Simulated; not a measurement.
Ga3Se: the effect of target pressure

The system is Ga3Se.

```
Se Ga
1.0
     4.43246    0.00000    0.00000
     0.00000    4.43246    0.00000
     0.00000    0.00000    4.43246
Se Ga
1 3
Cartesian
  0.0000 0.0000 0.0000
  2.2162 2.2162 0.0000
  2.2162 0.0000 2.2162
  0.0000 2.2162 2.2162
```

The cell comes from a database or a generator and needn't be the stable form of this composition.

Alike in all runs:

* Program: an electronic-structure code
* Task: relaxation of cell and atoms
* Functional: PBE
* Potentials or basis: built-in PAW
* Cutoff: 420 eV (not typed: the program's choice for these potentials)
* k mesh: 6 × 6 × 6
* Occupations: fermi-dirac, width 0.05 eV
* Spin: no spin polarisation

Each run relaxes the cell or the atoms first.

```csv
target pressure,relaxed volume (Å³/atom)
0 GPa,?
2 GPa,20.52
5 GPa,19.45
10 GPa,18.15
20 GPa,16.39
30 GPa,15.16
```

Question: What does the run with target pressure 0 GPa give?

Answer: Relaxed volume 21.45 Å³/atom.

Worked out: In Murnaghan's law V^(-B') rises as a straight line in P. The other rows fit best with B' = 3.4, V0 = 21.34 Å³/atom and B0 = 46 GPa, which gives 21.34 Å³/atom at 0 GPa, against the run's 21.45.

Caveats: the plane-wave basis is chosen anew once the cell has moved, so the energies of steps on either side of that aren't comparable; the volume moved by over 15 % (some runs).

Cost: 6 timed runs behind this (PBE cell relaxation; inputs of 4 atoms) needed 5.7 to 11 s of wall time each (median 7.7 s), on 2 threads of Arm Neoverse V2. Launch command: `dft run input.yaml --threads 2 --pin off --max-ram 5632MiB --backend cpu --events-out ev --progress --plain --runs-dir out`. The hosts were shared, and the program was a development build.
